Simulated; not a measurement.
# Ti: symmetry broken, then relaxed, part 2 of 2

Aim: for Ti, disturb the structure and relax it again.

DFT r2SCAN, scalar-relativistic, plane waves, PAW. The steps go on from the part before.

## Step 5: Relaxation of the disturbed structure

File input.yaml:

```yaml
crystal:
  lattice:
    - [0.0, -2.0551516152, -2.0551516152]
    - [0.0, 2.0551516152, -2.0551516152]
    - [4.1103032304, 0.0, 0.0]
  atoms:
    - { symbol: Ti, position: [0.5113807656, 0.5016702511, 0.4926210965] }
    - { symbol: Ti, position: [-0.0113807656, -0.0016702511, 0.0073789035] }
basis:
  ecutwfc: 500
kpoints:
  mp_grid: { grid: [12, 12, 8] }
hamiltonian:
  xc: r2scan
scf:
  occupations: { method: gaussian, width: 0.15 }
output:
  forces: true
  stress: true
  eigenvalues: true
relax:
  adjacent_minimum: "off"
  f_tol: 0.01
  max_steps: 80
```

Launch:

```bash
$ dft run input.yaml --threads 1 --pin off --max-ram 2560MiB --backend cpu --events-out ev --progress --plain --runs-dir out
```

Standard output:

```text
Warning: output.stress: scf.convergence.dr2_threshold = 1e-7 eV (the SCF's general default) is looser than the 2e-10 eV advised for a printed stress (1e-10 eV for each atom of the cell: 2). What an SCF threshold leaves in a stress goes as its square root, and in the free energy as the threshold itself, and one threshold admits the most on a small cell: of the crystals measured, under no hybrid functional and no lock of the moments, on runs that ended without the residual-converged pass, on stresses that held no estimate of that error, the worst erred by over 100 MPa in a component at 1e-7 eV an atom and by under 5 at 1e-10. Every solve of this run answers to scf.convergence.dr2_threshold, and the tensor of one is reported: a single SCF on the reported geometry and on this run's grids (its basis.xc_grid and basis.ecutrho_ratio typed), with scf.convergence.dr2_threshold at 2e-10 eV or tighter, prints it and tightens no other solve. Else set scf.convergence.dr2_threshold to 2e-10 eV or tighter. The threshold is an SCF's pass mark: one that does not reach it within its budget of iterations ends unconverged, or closes short of it on a stop that the run arms, and scf.convergence.dr2_threshold's page says what that costs each kind of run
Warning: RAYON_NUM_THREADS=1 ignored (pool sized by the plan → 1); use --threads N
Engine: dft, x86_64-unknown-linux-gnu
Pseudopotentials: kind: paw
Pseudopotential: Ti, paw, valence charge 12, recommended cutoff 500 eV (meta_gga), Ti.paw
Functional definition: r2SCAN
  parameter k0 = 0.174
  parameter k1 = 0.065
  parameter a1 = 4.9479
  exchange = r2scan_x(k0 = k0, k1 = k1, a1 = a1)
  correlation = r2scan_c
Crystal: 2 atoms, lattice volume = 34.721 Å³
Basis set: ecut = 500 eV, 903 PW (Γ), exchange–correlation on 96×96×120 points (64 copies of the dense FFT grid, shifted against one another)
Bands: 16, of which v1, the nominal top of the filled ones, is band 12 counted from 1 (11 counted from 0)
Symmetry: 2 space group operations
Space group: P-1 (ITA 2), of the structure as read, at distance tolerance 3.3e-5 Å
k-points: 580 of 1152
Non-local potential: Ti, projectors of the file, l = 0: 3, l = 1: 2, l = 2: 3, l = 3: 1
PAW form: soft (Blöchl's): semilocal exchange-correlation on the pseudo side does not see the compensation charge
PAW frozen core: Ti, regenerated for the run's functional (the file was generated under x = pbe(κ = 0.804, μ = 0.2195149727645171), c = pbe(β = 0.06672455060314922))
PAW one-centre angular grid: Ti, 590 points (default); XC on 160 Gauss nodes
Initial density: superposition of atomic densities (neutral atoms: chi_scale 0, normalization atom), corrected by the library's trained network
Initial wavefunctions: pseudopotential atomic-orbital guess
Functional: x = r2scan, c = r2scan; τ floored in thin density (d = 2e-4 eV/Å³)
SCF iter   1: F=—  HF=-5008.562344 eV  |F-HF|=—  |Δ(HF+E_count)|=         —  Δρ=1.57e-2  dr2=8.01e-2  dr2_τ=1.62e-2  ethr=1.77e-3  ⟨swp⟩=3.4  Hψ=37442  notcnv=0
preconditioner: auto → none  [metal: Δε(μ)=0.001 eV  Ē_g=3.120 eV  σ=0.150 eV  W_gap=0.00  n_scr=6 (ndim 8)  ℏωp=17.8 eV  f_vac=0.000  D(μ)=3.24/eV (n_scr^D=36)  sad-step TF]
SCF iter   2: F=—  HF=-5008.598287 eV  |F-HF|=—  |Δ(HF+E_count)|=   3.59e-2  Δρ=4.87e-3  dr2=8.26e-3  dr2_τ=7.74e-4  ethr=3.34e-4  ⟨swp⟩=2.3  Hψ=20830  notcnv=0  defer=10
SCF iter   3: F=—  HF=-5008.598371 eV  |F-HF|=—  |Δ(HF+E_count)|=   8.46e-5  Δρ=1.38e-3  dr2=2.78e-4  dr2_τ=1.02e-4  ethr=3.44e-5  ⟨swp⟩=2.9  Hψ=16844  notcnv=0  defer=10
SCF iter   4: F=—  HF=-5008.598891 eV  |F-HF|=—  |Δ(HF+E_count)|=   5.20e-4  Δρ=4.02e-4  dr2=6.57e-5  dr2_τ=3.64e-6  ethr=1.16e-6  ⟨swp⟩=2.0  Hψ=15193  notcnv=0  defer=10
SCF iter   5: F=—  HF=-5008.598912 eV  |F-HF|=—  |Δ(HF+E_count)|=   2.10e-5  Δρ=1.71e-4  dr2=8.33e-6  dr2_τ=8.48e-7  ethr=2.74e-7  ⟨swp⟩=2.3  Hψ=13710  notcnv=0  defer=10
SCF iter   6: F=-5008.598919 eV  HF=-5008.598919 eV  |F-HF|=1.17e-8  |Δ(HF+E_count)|=   6.78e-6  Δρ=1.81e-5  dr2=4.94e-8  dr2_τ=2.57e-8  ethr=1.04e-8  ⟨swp⟩=5.2  Hψ=37608  notcnv=0
SCF 1 converged in 6 iterations: F = -5008.598919 eV  dr2 = 4.94e-8
relax step   1: F+E_penalty+E_count = -5008.59891897 eV  Δ(F+E_penalty+E_count) = +0.000e0 eV  max|allowed force component| = 2.560e-1 eV/Å  Δτ_max = 0.0000 Å  (6 SCF iters, dr2 threshold 2.50e-6 eV, accepted)
Initial density: handed on by an earlier stage of this run
Initial wavefunctions: those handed on with the density
iter 1 solved again at ethr=3.40e-4 eV; its pass at ethr=3.10e-3 eV (dr2=8.16e-2 eV) is discarded
SCF iter   1: F=—  HF=-5008.340123 eV  |F-HF|=—  |Δ(HF+E_count)|=         —  Δρ=1.17e-2  dr2=8.26e-2  dr2_τ=5.24e-1  ethr=3.40e-4  ⟨swp⟩=1.0  Hψ=44407  notcnv=0  defer=2
preconditioner: auto → none  [metal: Δε(μ)=0.001 eV  Ē_g=3.031 eV  σ=0.150 eV  W_gap=0.00  n_scr=6 (ndim 8)  ℏωp=17.8 eV  f_vac=0.000  D(μ)=3.40/eV (n_scr^D=36)]
SCF iter   2: F=—  HF=-5008.615402 eV  |F-HF|=—  |Δ(HF+E_count)|=   2.75e-1  Δρ=5.31e-3  dr2=2.54e-2  dr2_τ=8.50e-4  ethr=3.40e-4  ⟨swp⟩=2.1  Hψ=17150  notcnv=0  defer=3
SCF iter   3: F=—  HF=-5008.609445 eV  |F-HF|=—  |Δ(HF+E_count)|=   5.96e-3  Δρ=2.41e-3  dr2=8.45e-4  dr2_τ=7.71e-5  ethr=1.06e-4  ⟨swp⟩=2.0  Hψ=11710  notcnv=0  defer=3
SCF iter   4: F=—  HF=-5008.610129 eV  |F-HF|=—  |Δ(HF+E_count)|=   6.85e-4  Δρ=8.68e-4  dr2=9.83e-5  dr2_τ=2.02e-5  ethr=3.52e-6  ⟨swp⟩=2.9  Hψ=15627  notcnv=0  defer=8
SCF iter   5: F=—  HF=-5008.610246 eV  |F-HF|=—  |Δ(HF+E_count)|=   1.16e-4  Δρ=2.25e-4  dr2=1.22e-5  dr2_τ=1.35e-6  ethr=4.10e-7  ⟨swp⟩=2.9  Hψ=16683  notcnv=0  defer=8
SCF iter   6: F=-5008.610247 eV  HF=-5008.610247 eV  |F-HF|=5.76e-7  |Δ(HF+E_count)|=   1.63e-6  Δρ=6.50e-5  dr2=1.08e-6  dr2_τ=1.29e-7  ethr=1.71e-8  ⟨swp⟩=5.9  Hψ=38674  notcnv=0
SCF 2 converged in 6 iterations: F = -5008.610247 eV  dr2 = 1.08e-6
relax step   2: F+E_penalty+E_count = -5008.61024660 eV  Δ(F+E_penalty+E_count) = -1.133e-2 eV  max|allowed force component| = 9.847e-2 eV/Å  Δτ_max = 0.0666 Å  (6 SCF iters, dr2 threshold 4.10e-6 eV, accepted)
SCF iter   1: F=—  HF=-5008.579077 eV  |F-HF|=—  |Δ(HF+E_count)|=         —  Δρ=3.23e-3  dr2=4.67e-3  dr2_τ=5.71e-2  ethr=3.74e-4  ⟨swp⟩=3.0  Hψ=26975  notcnv=0
preconditioner: auto → none  [metal: Δε(μ)=0.020 eV  Ē_g=3.033 eV  σ=0.150 eV  W_gap=0.08  n_scr=6 (ndim 8)  ℏωp=17.8 eV  f_vac=0.000  D(μ)=3.36/eV (n_scr^D=36)]
SCF iter   2: F=—  HF=-5008.613600 eV  |F-HF|=—  |Δ(HF+E_count)|=   3.45e-2  Δρ=1.39e-3  dr2=1.45e-3  dr2_τ=5.07e-5  ethr=1.94e-5  ⟨swp⟩=2.0  Hψ=20686  notcnv=0  defer=1
SCF iter   3: F=—  HF=-5008.613305 eV  |F-HF|=—  |Δ(HF+E_count)|=   2.96e-4  Δρ=7.33e-4  dr2=8.39e-5  dr2_τ=7.32e-6  ethr=6.05e-6  ⟨swp⟩=2.0  Hψ=11653  notcnv=0  defer=1
SCF iter   4: F=—  HF=-5008.613372 eV  |F-HF|=—  |Δ(HF+E_count)|=   6.75e-5  Δρ=3.15e-4  dr2=1.21e-5  dr2_τ=2.35e-6  ethr=3.50e-7  ⟨swp⟩=2.7  Hψ=15103  notcnv=0  defer=1
SCF iter   5: F=—  HF=-5008.613390 eV  |F-HF|=—  |Δ(HF+E_count)|=   1.80e-5  Δρ=5.53e-5  dr2=7.12e-7  dr2_τ=8.02e-8  ethr=5.05e-8  ⟨swp⟩=2.4  Hψ=15613  notcnv=0  defer=1
SCF iter   6: F=-5008.613390 eV  HF=-5008.613390 eV  |F-HF|=8.56e-8  |Δ(HF+E_count)|=   1.76e-7  Δρ=1.99e-5  dr2=1.20e-7  dr2_τ=8.96e-9  ethr=2.53e-9  ⟨swp⟩=5.4  Hψ=38091  notcnv=0
SCF 3 converged in 6 iterations: F = -5008.613390 eV  dr2 = 1.20e-7
relax step   3: F+E_penalty+E_count = -5008.61339024 eV  Δ(F+E_penalty+E_count) = -3.144e-3 eV  max|allowed force component| = 1.574e-3 eV/Å  Δτ_max = 0.0220 Å  (6 SCF iters, dr2 threshold 6.06e-7 eV, accepted)
iter 1 solved again at ethr=5.02e-10 eV; its pass at ethr=3.10e-3 eV (dr2=1.21e-7 eV) is discarded
SCF iter   1: F=—  HF=-5008.613390 eV  |F-HF|=—  |Δ(HF+E_count)|=         —  Δρ=1.99e-5  dr2=1.21e-7  dr2_τ=8.96e-9  ethr=5.02e-10  ⟨swp⟩=1.0  Hψ=32480  notcnv=0
preconditioner: auto → none  [metal: Δε(μ)=0.024 eV  Ē_g=3.033 eV  σ=0.150 eV  W_gap=0.09  n_scr=6 (ndim 8)  ℏωp=17.8 eV  f_vac=0.000  D(μ)=3.36/eV (n_scr^D=36)]
SCF iter   2: F=-5008.613390 eV  HF=-5008.613390 eV  |F-HF|=4.79e-9  |Δ(HF+E_count)|=   3.27e-8  Δρ=6.58e-6  dr2=1.04e-8  dr2_τ=2.51e-9  ethr=4.17e-10  ⟨swp⟩=2.0  Hψ=33262  notcnv=0
SCF 4 converged in 2 iterations: F = -5008.613390 eV  dr2 = 1.04e-8
relax step   4: F+E_penalty+E_count = -5008.61339028 eV  Δ(F+E_penalty+E_count) = -4.822e-8 eV  max|allowed force component| = 1.633e-3 eV/Å  Δτ_max = 0.0000 Å  (2 SCF iters, accepted)
iter 1 solved again at ethr=4.35e-11 eV; its pass at ethr=3.10e-3 eV (dr2=1.04e-8 eV) is discarded
SCF iter   1: F=—  HF=-5008.613390 eV  |F-HF|=—  |Δ(HF+E_count)|=         —  Δρ=6.58e-6  dr2=1.04e-8  dr2_τ=2.51e-9  ethr=4.35e-11  ⟨swp⟩=1.0  Hψ=50494  notcnv=0
preconditioner: auto → none  [metal: Δε(μ)=0.025 eV  Ē_g=3.034 eV  σ=0.150 eV  W_gap=0.09  n_scr=6 (ndim 8)  ℏωp=17.8 eV  f_vac=0.000  D(μ)=3.36/eV (n_scr^D=36)]
SCF iter   2: F=-5008.613390 eV  HF=-5008.613390 eV  |F-HF|=5.91e-11  |Δ(HF+E_count)|=  9.12e-10  Δρ=2.65e-6  dr2=1.27e-9  dr2_τ=2.73e-10  ethr=4.35e-11  ⟨swp⟩=3.0  Hψ=25831  notcnv=0
SCF 5 converged in 2 iterations: F = -5008.613390 eV  dr2 = 1.27e-9
SCF converged after 2 iterations
Free energy (F): -5008.613390 eV
Harris-Foulkes:  -5008.613390 eV  (|F-HF|=5.91e-11)
Internal energy: -5008.575638 eV  (E = F + TS)
E sigma→0 (E₀):  -5008.594514 eV
Entropy (-TS):   -0.037752 eV (-18.876 meV/atom)
Fermi energy:    13.258091 eV
--- Per-component energies (eV) ---
  E_band       = -340.828515
  E_kinetic    = 544.928728
  E_local      = -1618.173945  (includes V_loc(G=0)·N_el)
  E_nonlocal   = 14.641231
  E_hartree    = 662.495293
  E_xc         = -185.575447
  E_vxc        = -265.339617  (∫ρ·V_xc dr)
  E_paw        = -2113.432353  (= ΣΔE_a)
  E_vpaw       = -360.178398  (= ΣTr[D̂ρ^β])
  E_aug_tail   = 0.000178  (compensation charges beyond the density's cutoff)
  E_vtau       = 18.303861  (kinetic-family band-sum trace: ∫τ·v_τ [+ j·A + Jᵃ·Aᵃ] dr)
  E_ewald      = -2312.952408
  E_core_change = -0.506914  (= ΣΔE_core)
  E_smearing   = -0.037752  (= −TS)
  E_closure    = 0.000000  (closes the sum)
  Σ components = -5008.613390   (vs F -5008.613390, Δ=0.00e0)
--- Forces (eV/Å), atoms counted from 1 ---
  atom   1  Ti    -0.00089984    -0.00127795    -0.00166195
  atom   2  Ti     0.00089984     0.00127795     0.00166195
  max |Σ_I F_I| component: 0.00e0 eV/Å
--- Stress (GPa, compression-positive) ---
        0.172296       0.000005       0.000006
        0.000004      -0.018960       0.000015
        0.000006       0.000015      -0.018958
  P = ⅓ Tr σ = 0.0448 GPa (0.448 kbar)
--- Band table (eV; the first three rows and the last of 580) ---
  k-point 0: bands = ["-45.8125", "-45.6427", "-21.2551", "-20.8466", "-20.8466", "-20.6056", "-20.6043", "-20.6043", "6.7551", "10.6027", "11.4811", "14.2506", "14.2506", "14.2507", "16.0530", "16.0547"]
  k-point 1: bands = ["-45.8061", "-45.6492", "-21.2326", "-20.8375", "-20.8375", "-20.6326", "-20.6135", "-20.6135", "6.9316", "10.6021", "11.5653", "14.1143", "14.3272", "14.3272", "15.6673", "15.9256"]
  k-point 2: bands = ["-45.7877", "-45.6676", "-21.1674", "-20.8115", "-20.8115", "-20.7087", "-20.6401", "-20.6401", "7.4430", "10.4922", "11.8117", "13.7452", "14.5551", "14.5551", "14.8921", "15.5700"]
  k-point 579: bands = ["-45.6423", "-45.6423", "-21.0528", "-21.0528", "-21.0526", "-21.0526", "-20.8585", "-20.8585", "11.6929", "11.6929", "12.8353", "12.8353", "12.8359", "12.8359", "15.6381", "15.6381"]
--- Relaxed structure (4 steps of the walk, 4 accepted, 0 SCFs on fresh bases) ---
  F+E_penalty+E_count = -5008.61339028 eV   max|allowed force component| = 1.633e-3 eV/Å
  atoms:
    - { symbol: Ti, position: [0.4998774029683058, 0.4999839799662941, 0.5000271986334995] }
    - { symbol: Ti, position: [0.00012259703169408416, 1.602003370574263e-5, -2.719863349952647e-5] }
```

It took 3.1 min on 1 thread of AMD EPYC (Zen 3), shared host; peak memory 0.73 GiB.

Relaxation path:

```csv
step,E - E(step 1) (eV/cell),largest force component (eV/Å)
1,0.0000,0.2560
2,-0.0113,0.0985
3,-0.0145,0.0016
4,-0.0145,0.0016
```

Step 1 is the start.

## Step 6: Summary of results

This closing draws on all 2 parts.

| quantity | value |
| --- | --- |
| cost of the disturbance | 7.2 meV/atom |
| end of the relaxation, from the reference | +0.0 meV/atom |
| final space group | Fm-3m (tolerance 0.05 Å; reference Fm-3m) |

What this shows: The relaxation returns to the undisturbed structure, within 1.5 meV/atom: a sign of a true local minimum against this disturbance.
